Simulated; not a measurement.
# The first electron to leave Sb⁵⁺

Aim: remove one electron from each of the outer sub-shells of Sb⁵⁺ ([Kr] 4d10) in turn, let the ion relax, and find the cheapest removal. The parent's configuration is the lowest that an earlier search found at this level.

Method: non-relativistic Kohn-Sham, PBE, spin-polarised, spherical densities, point nucleus; open shells are filled with parallel spins first. Code: a radial shooting solver on a logarithmic mesh, Libxc functionals.

1 further run of the same task is left out (set aside as unsound or not needed).

**1. What is computed**

- element: antimony (Z = 51)
- charge: +5
- electrons: 46
- configuration: [Kr] 4d10

Outer shells as boxes (Hund's rule):

Sb⁵⁺
```
[Kr] core
4d [↑↓][↑↓][↑↓][↑↓][↑↓]
```

**2. The parent, Sb⁵⁺**

From an earlier run at this level the parent has E = -6310.074296 hartree and these outer levels (eV):

```tsv
level	occupation	energy (eV)
2s	2	-4391.8
2p	6	-4118.5
3s	2	-903.97
3p	6	-790.51
3d	10	-579.95
4s	2	-193.79
4p	6	-155.30
4d	10	-90.577
```

**3. Remove 4d: [Kr] 4d9**

Settings of this run:

```text
Z 51
configuration [Kr] 4d9
relativity non-relativistic
functional pbe,pbe
spin polarised
nucleus point
```

**4. Remove 4p: [Ar] 3d10 4s2 4p5 4d10**

Settings of this run:

```text
Z 51
configuration [Ar] 3d10 4s2 4p5 4d10
relativity non-relativistic
functional pbe,pbe
spin polarised
nucleus point
```

**5. Remove 4s: [Ar] 3d10 4s1 4p6 4d10**

Settings of this run:

```text
Z 51
configuration [Ar] 3d10 4s1 4p6 4d10
relativity non-relativistic
functional pbe,pbe
spin polarised
nucleus point
```

**6. Remove 3d: [Ar] 3d9 4s2 4p6 4d10**

Settings of this run:

```text
Z 51
configuration [Ar] 3d9 4s2 4p6 4d10
relativity non-relativistic
functional pbe,pbe
spin polarised
nucleus point
```

**7. Ion rearranged (move 4d to 5s after a removal): [Kr] 4d8 5s1**

Settings of this run:

```text
Z 51
configuration [Kr] 4d8 5s1
relativity non-relativistic
functional pbe,pbe
spin polarised
nucleus point
```

**8. Ion rearranged (move 4d to 5p after a removal): [Kr] 4d8 5p1**

Settings of this run:

```text
Z 51
configuration [Kr] 4d8 5p1
relativity non-relativistic
functional pbe,pbe
spin polarised
nucleus point
```

Before running it: what results should come out? Wanted: for each run, case; final configuration; Δ-SCF; −ε of the level emptied.

**Answer**, as computed:

```tsv
case	final configuration	Δ-SCF (eV)	−ε of the level emptied (eV)
remove 4d	[Kr] 4d9	100.54	90.577
ion rearranged (move 4d to 5s after a removal)	[Kr] 4d8 5s1	138.97	-
ion rearranged (move 4d to 5p after a removal)	[Kr] 4d8 5p1	150.44	-
remove 4p	[Ar] 3d10 4s2 4p5 4d10	166.21	155.30
remove 4s	[Ar] 3d10 4s1 4p6 4d10	205.02	193.79
remove 3d	[Ar] 3d9 4s2 4p6 4d10	604.47	579.95
```

In words: Removal from 4d costs least (100.54 eV), ahead of 4p (166.21 eV). 4d is also the highest occupied level of the parent. NIST lists 99.51 eV (measured), between the same two configurations. Relativity is left out here, which matters for elements this heavy. Open shells are spherical and high-spin; term and fine-structure splittings are not resolved.

**Sources of the measured values.**

From NIST: ionisation energy of Sb⁵⁺ 99.51 ± 0.05 eV.

Time and hardware: 7 timed runs behind this took 0.15 to 0.18 s of wall time each (median 0.16 s), on one thread (processor not recorded).
